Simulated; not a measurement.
**C with one C vacancy: a line through an energy map**

Aim: follow the energy of C with one C vacancy (15 atoms in the cell) along one coordinate, shift of C13 across the path, along a normal, with the other held at path of C13 from its site (0) to the vacancy (1), 1.542 Å = 0.125.

A COD entry behind a cell of this session may itself be a prediction, so a difference from it is no test against experiment.

Method: DFT PBE, scalar-relativistic, plane waves, PAW.

17 further runs of the same task are left out: 17 set aside as unsound or not needed.

### 1 The structure to begin with

It takes space group P1 (No. 1, triclinic). The conventional cell has a = 4.877 Å, b = 4.877 Å, c = 5.023 Å, α = 104.92°, β = 104.92°, γ = 118.00°. C (site symmetry 1) has 4 C at 1.54 to 1.57 Å as nearest neighbours. C (site symmetry 1) is surrounded by 4 C at 1.49 to 1.57 Å. Around C (site symmetry 1) lie 4 C at 1.51 to 1.54 Å. C (site symmetry 1) has 3 C at 1.54 Å as nearest neighbours. Only part of the 15 independent sites is listed.

As a file:

```
C
1.0
    -1.25579   -2.17509   -4.18032
    -1.25579   -2.17509    4.18032
    -2.51158    4.35019    0.00000
C
15
Cartesian
  -2.5116 1.4501 0.2622
  -2.5116 -2.9001 0.2622
  -3.7674 -0.7250 0.2622
  -3.7674 0.7250 -1.8279
  -2.5116 -1.4501 -1.8279
  -3.7674 0.7250 2.3524
  -2.5116 -1.4501 2.3524
  -1.2558 -0.7250 1.8279
  -2.5116 1.4501 1.8279
  -1.2558 -0.7250 -2.3524
  -2.5116 1.4501 -2.3524
  -3.7674 0.7250 -0.2622
  -2.6686 -1.5407 -0.3278
  -2.5116 2.9001 -0.2622
  -1.2558 0.7250 -0.2622
```

### 2 What is varied

Atoms count from 1 in the order of the input.

An atom moved over a plane that holds its own site and a neighbouring vacancy.

The axes are (1) path of C13 from its site (0) to the vacancy (1), 1.542 Å: 11 values from −0.125 to 1.125; (2) shift of C13 across the path, along a normal: 9 values from −0.500 Å.

Nothing else is relaxed (all other atoms held at the sites of the perfect crystal). Points are written as (first, second).

### 3 Grid point (0.125, −0.500 Å)

Input file input.yaml:

```yaml
crystal:
  lattice:
    - [-1.2557909805, -2.1750937819, -4.180323699]
    - [-1.2557909805, -2.1750937819, 4.180323699]
    - [-2.5115819609, 4.3501875638, 0.0]
  atoms:
    - { symbol: C, position: [0.3019679266, 0.36469874, 0.6666666667] }
    - { symbol: C, position: [0.8019679266, 0.86469874, 0.1666666667] }
    - { symbol: C, position: [0.8019679266, 0.86469874, 0.6666666667] }
    - { symbol: C, position: [0.88530126, 0.4480320734, 0.8333333333] }
    - { symbol: C, position: [0.88530126, 0.4480320734, 0.3333333333] }
    - { symbol: C, position: [0.38530126, 0.9480320734, 0.8333333333] }
    - { symbol: C, position: [0.38530126, 0.9480320734, 0.3333333333] }
    - { symbol: C, position: [0.11469874, 0.5519679266, 0.1666666667] }
    - { symbol: C, position: [0.11469874, 0.5519679266, 0.6666666667] }
    - { symbol: C, position: [0.61469874, 0.0519679266, 0.1666666667] }
    - { symbol: C, position: [0.61469874, 0.0519679266, 0.6666666667] }
    - { symbol: C, position: [0.6980320734, 0.63530126, 0.8333333333] }
    - { symbol: C, position: [0.6398213496, 0.6498644923, 0.4081845073] }
    - { symbol: C, position: [0.1980320734, 0.13530126, 0.8333333333] }
    - { symbol: C, position: [0.1980320734, 0.13530126, 0.3333333333] }
basis:
  ecutwfc: 420
kpoints:
  mp_grid: { grid: [6, 6, 6] }
hamiltonian:
  xc: pbe
  pseudopotentials: { kind: paw, paw: { folder: soft_1 } }
scf:
  occupations: { method: gaussian, width: 0.05 }
output:
  forces: true
  stress: true
  eigenvalues: true
  write_density: true
  write_potential: true
  elf: true
  volumetric_format: npy
```

Launch:

```bash
dft run input.yaml --threads 4 --pin off --max-ram 8192MiB --backend cpu --events-out ev --progress --plain --runs-dir out
```

Standard output (excerpt; [...] marks lines left out):

```text
Warning: RAYON_NUM_THREADS=4 ignored (pool sized by the plan → 4); use --threads N
[...]
Pseudopotentials: kind: paw
Pseudopotential: C, paw, valence charge 4, recommended cutoff 420 eV (normal), <dir>
Functional definition: PBE
[...]
Crystal: 15 atoms, lattice volume = 91.347 Å³
Basis set: ecut = 420 eV, 1787 PW (Γ), exchange–correlation on 72×72×72 points (8 copies of the dense FFT grid, shifted against one another)
Bands: 45, of which v1, the nominal top of the filled ones, is band 30 counted from 1 (29 counted from 0)
Symmetry: 1 space group operations
Space group: P1 (ITA 1), of the structure as read, at distance tolerance 4.5e-5 Å
k-points: 112 of 216 (time reversal used)
[...]
SCF iter   1: F=—  HF=-3754.526212 eV  |F-HF|=—  |Δ(HF+E_count)|=         —  Δρ=1.35e-1  dr2=1.21e1  ethr=3.10e-3  ⟨swp⟩=6.0  Hψ=20977  notcnv=0  defer=543
[...]
SCF iter   8: F=-3750.313101 eV  HF=-3750.313101 eV  |F-HF|=6.95e-9  |Δ(HF+E_count)|=   6.50e-8  Δρ=6.05e-6  dr2=4.74e-8  ethr=1.67e-10  ⟨swp⟩=16.1  Hψ=42519  notcnv=0
[...]
SCF converged after 8 iterations
Free energy (F): -3750.313101 eV
[...]
E sigma→0 (E₀):  -3750.311653 eV
Entropy (-TS):   -0.002895 eV (-0.193 meV/atom)
Fermi energy:    12.550908 eV
[...]
--- Forces (eV/Å), atoms counted from 1 ---
  atom   1  C     -0.57370458     0.29124440     0.42873969
  atom   2  C     -0.57028611    -0.35704146     2.03819404
  atom   3  C    -16.07482555     6.10940902     4.78179891
  atom   4  C     -0.26796731    -0.09522524    -1.20619138
  atom   5  C      0.11053999     0.89314800    -1.27164270
  atom   6  C     -0.20971211     0.19619856     0.74426455
  atom   7  C      0.41584362    -0.39597300     0.31367753
  atom   8  C     -0.88527047     0.52804220     3.69068984
[...]
--- Stress (GPa, compression-positive) ---
       28.599643     -14.786527     -11.846787
      -14.786525      -8.805522      -8.009854
      -11.846787      -8.009850       1.690199
  P = ⅓ Tr σ = 7.1614 GPa (71.614 kbar)
--- Band table (eV; the first three rows and the last of 112) ---
[...]
```

Run time: 7.8 s. Hardware: 4 threads of Intel Xeon 6975P-C (Granite Rapids), shared host; peak memory 0.68 GiB.

Density in a lattice plane of the grid's cell (edges 4.88 and 4.88 Å, at 0.667 of the third edge), which holds C.

Ten even steps from '0' (0.14 e/Å³) to '9' (1.88 e/Å³):
```
432111122346777777888876
311111223344444568989975
100012333322222358999853
000123333210011358998521
001234432100001358874210
012466531000001356542000
135787531000012344310000
368887532111123332110001
688888643223333322100123
898898665555443221111235
777777888876432111122346
444568988975311111223444
222358888753100012233322
011357887521000123333210
001357864210001234432100
001355532000012466531000
012344310000135787531000
123332110001367888531111
333322110123688888543222
433221111236898997655555
```
Columns run along the first of these edges and rows up along the second, over one cell in 24 and 20 even steps from the bottom left corner. Atoms in the plane (fractional): C at (0.30, 0.36), C at (0.80, 0.86), C at (0.11, 0.55), C at (0.61, 0.05).

ELF in the same plane.

Values, 12 rows by 12 columns:
```
0.72 0.38 0.41 0.47 0.56 0.78 0.71 0.67 0.86 0.58 0.12 0.69
0.28 0.14 0.39 0.57 0.56 0.51 0.39 0.48 0.56 0.13 0.18 0.58
0.05 0.26 0.69 0.78 0.50 0.15 0.08 0.30 0.58 0.59 0.53 0.23
0.22 0.53 0.66 0.70 0.39 0.09 0.13 0.40 0.65 0.58 0.23 0.05
0.57 0.18 0.16 0.66 0.54 0.38 0.48 0.50 0.47 0.32 0.14 0.27
0.69 0.17 0.64 0.89 0.66 0.69 0.77 0.56 0.42 0.36 0.37 0.70
0.70 0.64 0.90 0.65 0.17 0.67 0.69 0.38 0.37 0.43 0.56 0.79
0.37 0.54 0.66 0.18 0.20 0.55 0.28 0.14 0.38 0.57 0.57 0.51
0.08 0.37 0.70 0.68 0.57 0.24 0.06 0.27 0.69 0.78 0.51 0.14
0.12 0.48 0.78 0.70 0.30 0.06 0.22 0.54 0.68 0.71 0.38 0.08
0.47 0.52 0.54 0.39 0.16 0.28 0.54 0.17 0.15 0.65 0.52 0.35
0.78 0.54 0.45 0.41 0.40 0.69 0.67 0.17 0.65 0.88 0.64 0.70
```
Columns run along the first of these edges and rows up along the second, over one cell in 12 and 12 even steps from the bottom left corner. Atoms in the plane (fractional): C at (0.30, 0.36), C at (0.80, 0.86), C at (0.11, 0.55), C at (0.61, 0.05).

Both are smooth fields of the valence electrons: close to the nuclei they are not physical.

Outside the cores ELF peaks at 0.94 on the C–C line, 0.8 Å from C; 0.85 beside C, off the lines to its neighbours, 0.8 Å from C.

### 4 Point (0.125, −0.375 Å)

input.yaml: that of step 3 with these lines changed.

```diff
@@ -18,3 +18,3 @@
     - { symbol: C, position: [0.6980320734, 0.63530126, 0.8333333333] }
-    - { symbol: C, position: [0.6398213496, 0.6498644923, 0.4081845073] }
+    - { symbol: C, position: [0.6419970259, 0.6377673555, 0.3842633805] }
     - { symbol: C, position: [0.1980320734, 0.13530126, 0.8333333333] }
@@ -34,5 +34 @@
   eigenvalues: true
-  write_density: true
-  write_potential: true
-  elf: true
-  volumetric_format: npy
```

Launch:

```bash
dft run input.yaml --threads 4 --pin off --max-ram 8192MiB --backend cpu --events-out ev --progress --plain --runs-dir out
```

Standard output (excerpt; [...] marks lines left out):

```text
[...]
SCF converged after 8 iterations
Free energy (F): -3752.528268 eV
[...]
E sigma→0 (E₀):  -3752.527186 eV
Entropy (-TS):   -0.002163 eV (-0.144 meV/atom)
Fermi energy:    12.608658 eV
[...]
--- Forces (eV/Å), atoms counted from 1 ---
  atom   1  C     -0.64305543     0.14769775     0.45418498
  atom   2  C     -0.13798761     0.14384336     1.87786054
  atom   3  C     -7.53808779     4.15843453     3.24328579
  atom   4  C     -0.23577729    -0.02478042    -1.19690617
  atom   5  C      0.26372270     0.93775788    -0.74948864
  atom   6  C     -0.26213452     0.16027750     0.76411496
  atom   7  C      0.39027982    -0.32219017     0.15519705
  atom   8  C     -0.82699980     0.31319399     3.62727299
[...]
--- Stress (GPa, compression-positive) ---
       11.188256     -11.061486      -9.302316
      -11.061485     -10.829546      -7.039503
       -9.302317      -7.039499      -0.734653
  P = ⅓ Tr σ = -0.1253 GPa (-1.253 kbar)
--- Band table (eV; the first three rows and the last of 112) ---
[...]
```

Run time: 5.5 s. Hardware: 4 threads of Intel Xeon 6975P-C (Granite Rapids), shared host; peak memory 0.66 GiB.

### 5 Point (0.125, −0.250 Å)

input.yaml: that of step 4 with these lines changed.

```diff
@@ -18,3 +18,3 @@
     - { symbol: C, position: [0.6980320734, 0.63530126, 0.8333333333] }
-    - { symbol: C, position: [0.6419970259, 0.6377673555, 0.3842633805] }
+    - { symbol: C, position: [0.6441727023, 0.6256702187, 0.3603422536] }
     - { symbol: C, position: [0.1980320734, 0.13530126, 0.8333333333] }
@@ -34 +34,5 @@
   eigenvalues: true
+  write_density: true
+  write_potential: true
+  elf: true
+  volumetric_format: npy
```

Launch:

```bash
dft run input.yaml --threads 4 --pin off --max-ram 8192MiB --backend cpu --events-out ev --progress --plain --runs-dir out
```

Standard output (excerpt; [...] marks lines left out):

```text
[...]
SCF converged after 8 iterations
Free energy (F): -3753.855232 eV
[...]
E sigma→0 (E₀):  -3753.854030 eV
Entropy (-TS):   -0.002404 eV (-0.160 meV/atom)
Fermi energy:    12.665796 eV
[...]
--- Forces (eV/Å), atoms counted from 1 ---
  atom   1  C     -0.67864585     0.01940391     0.48088444
  atom   2  C      0.31037674     0.34407328     1.61442954
  atom   3  C     -2.86765252     2.58644010     2.02850086
  atom   4  C     -0.23492055     0.03519222    -1.18928370
  atom   5  C      0.50730317     0.78742948    -0.40985685
  atom   6  C     -0.29016760     0.15136798     0.76151513
  atom   7  C      0.39406705    -0.26461963    -0.00259080
  atom   8  C     -0.74277866     0.19436866     3.58512695
[...]
--- Stress (GPa, compression-positive) ---
       -0.199446      -7.726831      -7.126369
       -7.726831     -11.311888      -5.756600
       -7.126370      -5.756597      -2.541169
  P = ⅓ Tr σ = -4.6842 GPa (-46.842 kbar)
--- Band table (eV; the first three rows and the last of 112) ---
[...]
```

It took 8.4 s on 4 threads of Intel Xeon 6975P-C (Granite Rapids), shared host; peak memory 0.65 GiB.

Density in a lattice plane of the grid's cell (edges 4.88 and 4.88 Å, at 0.333 of the third edge), which holds C.

Ten even steps from ' ' (0.15 e/Å³) to '@' (1.74 e/Å³):
```
----------==**%%@@@@@@@@##==::..  ....::::------
........::--**%%@@@@%%**==::      ..::::------::
        ..--**%%@@%%++--..      ..::------::::..
        ..--++##**==::..      ..::--====--....  
      ..::--==++==::..    ..::==++**++==::..    
  ....::----==--::..    ..--++##%%##**==::..    
::::----------::..    ..--++%%%%%%##**--::....::
++++====----::..    ..::==##%%%%%%##**==----====
%%**++==--::..      ..--++##%%%%%%**++++**####%%
%%**==::....        ..::==******++++++**%%%%@@@@
**==::..            ..::----------==++##%%%%@@@@
--..                ............::--++%%@@@@%%**
..          ..........          ..--**%%@@%%**--
        ..::------::..          ..--++##**++::..
    ..::==******==::..        ..::--++++==::..  
  ..--++%%@@%%%%**--....    ..::--====--::..    
..--**%%@@%%@@%%**==--::::::::--------::..      
--++%%@@%%@@@@@@##++++==========----::..........
==**%%%%%%%%%%%%%%%%%%%%##**++--::::........::--
++++++++++**##%%@@@@@@@@@@**==::........::::--==
```
Columns run along the first of these edges and rows up along the second, over one cell in 24 and 20 even steps from the bottom left corner. Atoms in the plane (fractional): C at (0.89, 0.45), C at (0.39, 0.95), C at (0.64, 0.63), C at (0.20, 0.14).

ELF in the same plane.

Ten even steps from '0' (0.04) to '9' (0.92):
```
765568862003664212345677
543356642124531012466666
211246765554200125677653
000246888752001367887531
001357887531125677775310
233456776321356555654222
666656664324664213565555
788766653347752015788777
788765543357753468998756
787654322368877889986213
665421112357788888851003
542100123345555566631024
310013455433222246665554
000246777642000146888752
003577677752001257887520
036652257753123456765200
366410268865456665543211
677301599876678765443224
887436999755788754444456
887568996213787533344567
```
Columns run along the first of these edges and rows up along the second, over one cell in 24 and 20 even steps from the bottom left corner. Atoms in the plane (fractional): C at (0.89, 0.45), C at (0.39, 0.95), C at (0.64, 0.63), C at (0.20, 0.14).

Both are smooth fields of the valence electrons: close to the nuclei they are not physical.

Outside the cores ELF peaks at 0.95 on the C–C line, 0.8 Å from C; 0.82 beside C, off the lines to its neighbours, 0.7 Å from C; 0.80 in the shell around C, 0.7 Å from C.

### 6 Grid point (0.125, −0.125 Å)

input.yaml: that of step 5 with these lines changed.

```diff
@@ -18,3 +18,3 @@
     - { symbol: C, position: [0.6980320734, 0.63530126, 0.8333333333] }
-    - { symbol: C, position: [0.6441727023, 0.6256702187, 0.3603422536] }
+    - { symbol: C, position: [0.6463483787, 0.6135730818, 0.3364211268] }
     - { symbol: C, position: [0.1980320734, 0.13530126, 0.8333333333] }
@@ -34,5 +34 @@
   eigenvalues: true
-  write_density: true
-  write_potential: true
-  elf: true
-  volumetric_format: npy
```

Launch:

```bash
dft run input.yaml --threads 4 --pin off --max-ram 8192MiB --backend cpu --events-out ev --progress --plain --runs-dir out
```

Standard output (excerpt; [...] marks lines left out):

```text
Warning: RAYON_NUM_THREADS=4 ignored (pool sized by the plan → 4); use --threads N
[...]
Pseudopotentials: kind: paw
Pseudopotential: C, paw, valence charge 4, recommended cutoff 420 eV (normal), <dir>
Functional definition: PBE
[...]
Crystal: 15 atoms, lattice volume = 91.347 Å³
Basis set: ecut = 420 eV, 1787 PW (Γ), exchange–correlation on 72×72×72 points (8 copies of the dense FFT grid, shifted against one another)
Bands: 45, of which v1, the nominal top of the filled ones, is band 30 counted from 1 (29 counted from 0)
Symmetry: 1 space group operations
Space group: P1 (ITA 1), of the structure as read, at distance tolerance 4.5e-5 Å
k-points: 112 of 216 (time reversal used)
[...]
SCF iter   1: F=—  HF=-3758.108922 eV  |F-HF|=—  |Δ(HF+E_count)|=         —  Δρ=1.25e-1  dr2=1.06e1  ethr=3.10e-3  ⟨swp⟩=5.3  Hψ=20539  notcnv=0  defer=493
[...]
SCF iter   8: F=-3754.540213 eV  HF=-3754.540213 eV  |F-HF|=1.65e-9  |Δ(HF+E_count)|=   4.35e-8  Δρ=3.43e-6  dr2=1.34e-8  ethr=1.67e-10  ⟨swp⟩=13.0  Hψ=26675  notcnv=0
[...]
SCF converged after 8 iterations
Free energy (F): -3754.540213 eV
[...]
E sigma→0 (E₀):  -3754.539261 eV
Entropy (-TS):   -0.001905 eV (-0.127 meV/atom)
Fermi energy:    12.692501 eV
[...]
--- Forces (eV/Å), atoms counted from 1 ---
  atom   1  C     -0.65984407    -0.08544527     0.48199008
  atom   2  C      0.76318545     0.26100648     1.30732884
  atom   3  C     -0.57510264     1.49190376     1.18567190
  atom   4  C     -0.25891856     0.08839840    -1.17620433
  atom   5  C      0.81827349     0.46745199    -0.30211716
  atom   6  C     -0.28738267     0.15711284     0.73024623
  atom   7  C      0.40153633    -0.23034166    -0.14140393
  atom   8  C     -0.60685128     0.16564524     3.53285279
[...]
--- Stress (GPa, compression-positive) ---
       -7.371682      -5.436547      -5.397530
       -5.436548     -10.422921      -4.170376
       -5.397530      -4.170373      -3.530412
  P = ⅓ Tr σ = -7.1083 GPa (-71.083 kbar)
--- Band table (eV; the first three rows and the last of 112) ---
[...]
```

Wall time 5.9 s (4 threads of Intel Xeon 6975P-C (Granite Rapids), shared host); peak memory 0.65 GiB.

### 7 Grid point (0.125, 0.000 Å)

input.yaml: that of step 6 with these lines changed.

```diff
@@ -18,3 +18,3 @@
     - { symbol: C, position: [0.6980320734, 0.63530126, 0.8333333333] }
-    - { symbol: C, position: [0.6463483787, 0.6135730818, 0.3364211268] }
+    - { symbol: C, position: [0.648524055, 0.601475945, 0.3125] }
     - { symbol: C, position: [0.1980320734, 0.13530126, 0.8333333333] }
@@ -34 +34,5 @@
   eigenvalues: true
+  write_density: true
+  write_potential: true
+  elf: true
+  volumetric_format: npy
```

Launch:

```bash
dft run input.yaml --threads 4 --pin off --max-ram 8192MiB --backend cpu --events-out ev --progress --plain --runs-dir out
```

Standard output (excerpt; [...] marks lines left out):

```text
[...]
SCF converged after 9 iterations
Free energy (F): -3754.753567 eV
[...]
E sigma→0 (E₀):  -3754.752648 eV
Entropy (-TS):   -0.001838 eV (-0.123 meV/atom)
Fermi energy:    12.718330 eV
[...]
--- Forces (eV/Å), atoms counted from 1 ---
  atom   1  C     -0.57363056    -0.17006476     0.45021485
  atom   2  C      1.16632805    -0.07280546     0.99367110
  atom   3  C      0.28473987     0.87098990     0.70432204
  atom   4  C     -0.28927869     0.12938272    -1.16082654
  atom   5  C      1.17178489     0.04353878    -0.42754849
  atom   6  C     -0.25259391     0.16598362     0.66975743
  atom   7  C      0.40577539    -0.21551124    -0.25113981
  atom   8  C     -0.47589920     0.21425561     3.44795420
[...]
--- Stress (GPa, compression-positive) ---
      -12.120747      -4.244333      -4.277178
       -4.244333      -7.992470      -2.281381
       -4.277179      -2.281378      -3.632934
  P = ⅓ Tr σ = -7.9154 GPa (-79.154 kbar)
--- Band table (eV; the first three rows and the last of 112) ---
[...]
```

Run time: 8.2 s. Hardware: 4 threads of Intel Xeon 6975P-C (Granite Rapids), shared host; peak memory 0.68 GiB.

### 8 The same system, input altered

input.yaml: that of step 7 with these lines changed.

```diff
@@ -21,4 +21,2 @@
     - { symbol: C, position: [0.1980320734, 0.13530126, 0.3333333333] }
-basis:
-  ecutwfc: 420
 kpoints:
@@ -29,10 +27,7 @@
 scf:
-  occupations: { method: gaussian, width: 0.05 }
+  occupations: { method: tetrahedron_uncorrected }
 output:
   forces: true
+  eigenvalues: true
   stress: true
-  eigenvalues: true
-  write_density: true
-  write_potential: true
-  elf: true
-  volumetric_format: npy
+total_charge: -1
```

Launch:

```bash
dft run input.yaml --threads 4 --pin off --max-ram 8192MiB --backend cpu --events-out ev --progress --plain --runs-dir out
```

Standard output (excerpt; [...] marks lines left out):

```text
Warning: RAYON_NUM_THREADS=4 ignored (pool sized by the plan → 4); use --threads N
[...]
Pseudopotentials: kind: paw
Pseudopotential: C, paw, valence charge 4, recommended cutoff 420 eV (normal), <dir>
Functional definition: PBE
[...]
Crystal: 15 atoms, lattice volume = 91.347 Å³
Basis set: ecut = 420 eV, 1787 PW (Γ), exchange–correlation on 72×72×72 points (8 copies of the dense FFT grid, shifted against one another)
Bands: 46, of which v1, the nominal top of the filled ones, is band 31 counted from 1 (30 counted from 0)
Symmetry: 1 space group operations
Space group: P1 (ITA 1), of the structure as read, at distance tolerance 4.5e-5 Å
k-points: 112 of 216 (time reversal used)
[...]
SCF iter   1: F=—  HF=-3744.492944 eV  |F-HF|=—  |Δ(HF+E_count)|=         —  Δρ=1.20e-1  dr2=9.20e0  ethr=3.10e-3  ⟨swp⟩=5.8  Hψ=20932  notcnv=0  defer=527
[...]
SCF iter  10: F=-3741.517306 eV  HF=-3741.517306 eV  |F-HF|=1.90e-9  |Δ(HF+E_count)|=   4.26e-8  Δρ=5.25e-6  dr2=3.26e-8  ethr=1.64e-10  ⟨swp⟩=9.8  Hψ=22439  notcnv=0
[...]
SCF converged after 10 iterations
Free energy (F): -3741.517306 eV
[...]
E sigma→0 (E₀):  -3741.517306 eV
Entropy (-TS):   -0.000013 eV (-0.001 meV/atom)
Fermi energy:    13.555155 eV
[...]
--- Forces (eV/Å), atoms counted from 1 ---
  atom   1  C     -0.07657497    -0.06927412     0.18631877
  atom   2  C      0.76562426     0.14044584     0.59310142
  atom   3  C      0.40627080     0.43121730     0.47490106
  atom   4  C     -0.66551842     0.35750604    -0.67971427
  atom   5  C      1.05738094    -0.47533065    -0.04929828
  atom   6  C     -0.08020422     0.03330991     0.86420436
  atom   7  C      0.70314675     0.18137248     0.30881403
  atom   8  C     -0.43757480     0.22687523     2.96272696
[...]
--- Stress (GPa, compression-positive) ---
      -18.964218      -4.012768      -4.462593
       -4.012768     -14.784215      -2.367221
       -4.462594      -2.367219      -4.550565
  P = ⅓ Tr σ = -12.7663 GPa (-127.663 kbar)
--- Band table (eV; the first three rows and the last of 112) ---
[...]
```

Wall time 6.7 s (4 threads of Intel Xeon 6975P-C (Granite Rapids), shared host); peak memory 0.65 GiB.

### 9 Checking the result

This run ends as converged, with warnings (band table not solved further). That alone doesn't make the input a sound one.

The suspect setting: total_charge is -1. The net charge is not the one intended, so the run treats another number of electrons.

The way back: delete total_charge (the default then holds).

```tsv
run	ending	energy change	pressure (GPa)	gap (eV)	force (eV/Å)	cycles	time
step 7	converged	-	-7.9	0.00	5.21	9	8.2 s
altered	converged	not comparable	-12.8	0.00	4.58	10	6.7 s
```

A change of charge puts the total energy on another scale; the pressure goes from -7.9 to -12.8 GPa and the largest force goes from 5.21 to 4.58 eV/Å. The smearing changed too.

(Part 1 of 2 ends here.)
